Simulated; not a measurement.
# CsCl: energies, forces and stress near the listed structure, part 2 of 2

Aim: see how energy, forces, stress and gap of CsCl answer to moves of single atoms, further strains and shifts, swapped elements, other functionals. Nothing is relaxed unless a step says so.

DFT PBE, scalar-relativistic, plane waves, PAW. Earlier steps stand in the parts before.

### Step 8. Another functional, on a distorted cell: r2SCAN

Against the listed cell: strain xx, yy, zz, yz, xz, xy = +1.5, +1.5, +1.5, +0.0, +0.0, +0.0 %.

input.yaml reads:

```yaml
crystal:
  lattice:
    - [0.0, 3.5612109, 3.5612109]
    - [3.5612109, 0.0, 3.5612109]
    - [3.5612109, 3.5612109, 0.0]
  atoms:
    - { symbol: Cs, position: [0.0, 0.0, 0.0] }
    - { symbol: Cl, position: [0.5, 0.5, 0.5] }
basis:
  ecutwfc: 500
kpoints:
  mp_grid: { grid: [6, 6, 6] }
hamiltonian:
  xc: r2scan
scf:
  occupations: { method: gaussian, width: 0.02 }
output:
  forces: true
  stress: true
  eigenvalues: true
```

On the command line:

```console
dft run input.yaml --threads 1 --pin off --max-ram 1331MiB --backend cpu --events-out ev --progress --plain --runs-dir out
```

The log of the run (excerpt; [...] marks lines left out):

```text
Warning: RAYON_NUM_THREADS=1 ignored (pool sized by the plan → 1); use --threads N
[...]
Pseudopotentials: kind: paw
Pseudopotential: Cs, paw, valence charge 9, recommended cutoff 500 eV (meta_gga), Cs.paw
Pseudopotential: Cl, paw, valence charge 7, recommended cutoff 500 eV (meta_gga), Cl.paw
Functional definition: r2SCAN
[...]
Crystal: 2 atoms, lattice volume = 90.328 Å³
Basis set: ecut = 500 eV, 2277 PW (Γ), exchange–correlation on 160×160×160 points (64 copies of the dense FFT grid, shifted against one another)
Bands: 12, of which v1, the nominal top of the filled ones, is band 8 counted from 1 (7 counted from 0)
Symmetry: 48 space group operations
Space group: Fm-3m (ITA 225), of the structure as read, at distance tolerance 4.5e-5 Å
k-points: 16 of 216
[...]
SCF iter   1: F=—  HF=-6773.899777 eV  |F-HF|=—  |Δ(HF+E_count)|=         —  Δρ=3.29e-3  dr2=7.34e-3  dr2_τ=1.10e-3  ethr=1.77e-3  ⟨swp⟩=7.9  Hψ=1392  notcnv=0
[...]
SCF iter   6: F=-6773.921743 eV  HF=-6773.921743 eV  |F-HF|=4.45e-9  |Δ(HF+E_count)|=   2.95e-7  Δρ=2.66e-6  dr2=7.58e-9  dr2_τ=5.57e-10  ethr=6.25e-10  ⟨swp⟩=5.9  Hψ=959  notcnv=0
[...]
SCF converged after 6 iterations
Free energy (F): -6773.921743 eV
[...]
E sigma→0 (E₀):  -6773.921743 eV
Fermi energy:    3.118151 eV
[...]
--- Forces (eV/Å), atoms counted from 1 ---
  atom   1  Cs    -0.00000000     0.00000000    -0.00000000
  atom   2  Cl     0.00000000    -0.00000000    -0.00000000
[...]
--- Stress (GPa, compression-positive) ---
       -0.617562      -0.000000      -0.000000
       -0.000000      -0.617562       0.000000
        0.000000      -0.000000      -0.617562
  P = ⅓ Tr σ = -0.6176 GPa (-6.176 kbar)
--- Band table (eV; the first three rows and the last of 16) ---
  k-point 0: bands = ["-19.0697", "-11.9362", "-5.4353", "-5.4353", "-5.4353", "0.4359", "0.4359", "0.4359", "5.7937", "7.9968", "7.9968", "7.9968"]
[...]
```

Run time: 7.8 s. Hardware: 1 thread of an x86-64 CPU, shared host; peak memory 0.61 GiB.

### Step 9. One element swapped, cell strained: Cl → Br, first probe

The change: Br takes all sites of Cl, and lengths are scaled by 1.031 as a first guess of the size; strain xx, yy, zz, yz, xz, xy = -3.9, -3.9, -3.9, +0.0, +0.0, +0.0 %.

input.yaml reads:

```yaml
crystal:
  lattice:
    - [0.0, 3.4798818465, 3.4798818465]
    - [3.4798818465, 0.0, 3.4798818465]
    - [3.4798818465, 3.4798818465, 0.0]
  atoms:
    - { symbol: Cs, position: [0.0, 0.0, 0.0] }
    - { symbol: Br, position: [0.5, 0.5, 0.5] }
basis:
  ecutwfc: 420
kpoints:
  mp_grid: { grid: [4, 4, 4] }
hamiltonian:
  xc: pbe
scf:
  occupations: { method: gaussian, width: 0.1 }
output:
  forces: true
  stress: true
  eigenvalues: true
```

On the command line:

```console
dft run input.yaml --threads 1 --pin off --max-ram 1331MiB --backend cpu --events-out ev --progress --plain --runs-dir out
```

The log of the run (excerpt; [...] marks lines left out):

```text
Warning: RAYON_NUM_THREADS=1 ignored (pool sized by the plan → 1); use --threads N
[...]
[... 2 set-up lines as earlier in the session ...]
Pseudopotential: Br, paw, valence charge 7, recommended cutoff 420 eV (normal), Br.paw
[... 1 set-up line as earlier in the session ...]
[...]
Crystal: 2 atoms, lattice volume = 84.280 Å³
Basis set: ecut = 420 eV, 1639 PW (Γ), exchange–correlation on 72×72×72 points (8 copies of the dense FFT grid, shifted against one another)
Bands: 12, of which v1, the nominal top of the filled ones, is band 8 counted from 1 (7 counted from 0)
[... 1 set-up line as earlier in the session ...]
Space group: Fm-3m (ITA 225), of the structure as read, at distance tolerance 4.4e-5 Å
k-points: 8 of 64
[...]
SCF iter   1: F=—  HF=-8457.434362 eV  |F-HF|=—  |Δ(HF+E_count)|=         —  Δρ=1.99e-4  dr2=2.32e-5  ethr=1.77e-3  ⟨swp⟩=7.2  Hψ=650  notcnv=0
[...]
SCF iter   6: F=-8457.434617 eV  HF=-8457.434617 eV  |F-HF|=3.09e-11  |Δ(HF+E_count)|=   5.19e-9  Δρ=2.52e-7  dr2=1.07e-10  ethr=2.08e-11  ⟨swp⟩=3.2  Hψ=448  notcnv=0
[...]
SCF converged after 6 iterations
Free energy (F): -8457.434617 eV
[...]
E sigma→0 (E₀):  -8457.434617 eV
Fermi energy:    4.581771 eV
[...]
--- Forces (eV/Å), atoms counted from 1 ---
  atom   1  Cs    -0.00000000    -0.00000000     0.00000000
  atom   2  Br     0.00000000    -0.00000000     0.00000000
[...]
--- Stress (GPa, compression-positive) ---
        2.962881       0.000000       0.000000
        0.000000       2.962881       0.000000
        0.000000      -0.000000       2.962881
  P = ⅓ Tr σ = 2.9629 GPa (29.629 kbar)
--- Band table (eV; the first three rows and the last of 8) ---
  k-point 0: bands = ["-16.8789", "-9.9485", "-3.6424", "-3.6424", "-3.6424", "2.1887", "2.1887", "2.1887", "6.9410", "8.6987", "8.6987", "8.6987"]
[...]
```

It took 2.1 s on 1 thread of an x86-64 CPU, shared host; peak memory 0.34 GiB.

### Step 10. Substitution of an element, cell strained: Cl → Br

input.yaml: that of step 9 with these lines changed.

```diff
@@ -11,3 +11,3 @@
 kpoints:
-  mp_grid: { grid: [4, 4, 4] }
+  mp_grid: { grid: [6, 6, 6] }
 hamiltonian:
@@ -15,3 +15,3 @@
 scf:
-  occupations: { method: gaussian, width: 0.1 }
+  occupations: { method: gaussian, width: 0.02 }
 output:
@@ -20 +20,2 @@
   eigenvalues: true
+  populations: true
```

On the command line:

```console
dft run input.yaml --threads 1 --pin off --max-ram 1331MiB --backend cpu --events-out ev --progress --plain --runs-dir out
```

The log of the run (excerpt; [...] marks lines left out):

```text
Warning: RAYON_NUM_THREADS=1 ignored (pool sized by the plan → 1); use --threads N
[...]
[... 4 set-up lines as earlier in the session ...]
[...]
Crystal: 2 atoms, lattice volume = 84.280 Å³
Basis set: ecut = 420 eV, 1639 PW (Γ), exchange–correlation on 72×72×72 points (8 copies of the dense FFT grid, shifted against one another)
Bands: 12, of which v1, the nominal top of the filled ones, is band 8 counted from 1 (7 counted from 0)
[... 2 set-up lines as earlier in the session ...]
k-points: 16 of 216
[...]
SCF iter   1: F=—  HF=-8457.434717 eV  |F-HF|=—  |Δ(HF+E_count)|=         —  Δρ=2.08e-4  dr2=2.46e-5  ethr=1.77e-3  ⟨swp⟩=7.6  Hψ=1391  notcnv=0
[...]
SCF iter   6: F=-8457.434833 eV  HF=-8457.434833 eV  |F-HF|=2.09e-10  |Δ(HF+E_count)|=   2.07e-8  Δρ=9.04e-7  dr2=9.71e-10  ethr=5.97e-10  ⟨swp⟩=3.0  Hψ=793  notcnv=0
[...]
SCF converged after 6 iterations
Free energy (F): -8457.434833 eV
[...]
E sigma→0 (E₀):  -8457.434833 eV
Fermi energy:    4.579697 eV
[...]
--- Forces (eV/Å), atoms counted from 1 ---
  atom   1  Cs    -0.00000000     0.00000000     0.00000000
  atom   2  Br     0.00000000     0.00000000     0.00000000
[...]
--- Stress (GPa, compression-positive) ---
        2.960697      -0.000000       0.000000
       -0.000000       2.960697      -0.000000
        0.000000      -0.000000       2.960697
  P = ⅓ Tr σ = 2.9607 GPa (29.607 kbar)
--- Band table (eV; the first three rows and the last of 16) ---
  k-point 0: bands = ["-16.8789", "-9.9489", "-3.6424", "-3.6424", "-3.6424", "2.1883", "2.1883", "2.1883", "6.9408", "8.6986", "8.6986", "8.6986"]
[...]
--- Löwdin populations: 2 sites ---
  site symbol       q [e]
     0     Cs      8.2485
     1     Br      7.6774
  spilling = 0.004626 (of n_electrons = 16.000000)
```

Run time: 3.4 s. Hardware: 1 thread of an x86-64 CPU, shared host; peak memory 0.34 GiB.

By site:

```tsv
atom	Löwdin electrons
Cs1	8.25
Br2	7.68
```

### Step 11. The same system, input altered

input.yaml: that of step 10 with these lines changed.

```diff
@@ -16,6 +16,7 @@
   occupations: { method: gaussian, width: 0.02 }
+  mixing: { algorithm: broyden, beta: 1.5, ndim: 1, preconditioner: none }
+  max_iter: 100
 output:
   forces: true
+  eigenvalues: true
   stress: true
-  eigenvalues: true
-  populations: true
```

On the command line:

```console
dft run input.yaml --threads 1 --pin off --max-ram 1331MiB --backend cpu --events-out ev --progress --plain --runs-dir out
```

The log of the run:

```text
Error: invalid value for `scf.mixing.beta`: must be finite and in (0, 1]; got 1.5
```

Run time: 0.02 s. Hardware: 1 thread, shared host; peak memory 0.06 GiB.

### Step 12. What went wrong

The program refused the input before any cycle. Its message: «invalid value for `scf.mixing.beta`: must be finite and in (0, 1]; got 1.5»

Look at the input: scf.mixing.beta is 1.5. The number typed is not permitted for that setting.

Fix: delete scf.mixing.beta (the default then holds).

### Step 13. All points side by side

The summary covers parts 1 to 2.

| step | case | energy (meV/atom) | pressure (GPa) | largest force (eV/Å) | gap on the mesh (eV) |
| --- | --- | --- | --- | --- | --- |
| 2 | a change within a subgroup | +0.0 | -0.7 | 0.16 | 4.42 |
| 4 | a change within a subgroup | -50.5 | -0.3 | 0.00 | 4.71 |
| 7 | one atom moved | -51.1 | 0.3 | 0.08 | 4.91 |
| 8 | another functional, on a distorted cell: r2SCAN | n/a | -0.6 | 0.00 | 5.35 |
| 10 | substitution of an element, cell strained: Cl → Br | n/a | 3.0 | 0.00 | 4.72 |

Energies are counted from step 2, with the smearing taken to zero. Other atoms or functionals have another zero of energy (n/a). 

**Reading.** Among the distorted cells of the listed formula and level the largest force, 0.16 eV/Å, comes in step 2, shared by 2 atoms. Among the distorted cells of the listed formula and level the gap runs from 4.42 eV to 4.91 eV.

These are semilocal Kohn-Sham gaps, which aren't the measured quantity. Such gaps usually fall short of the measured ones.
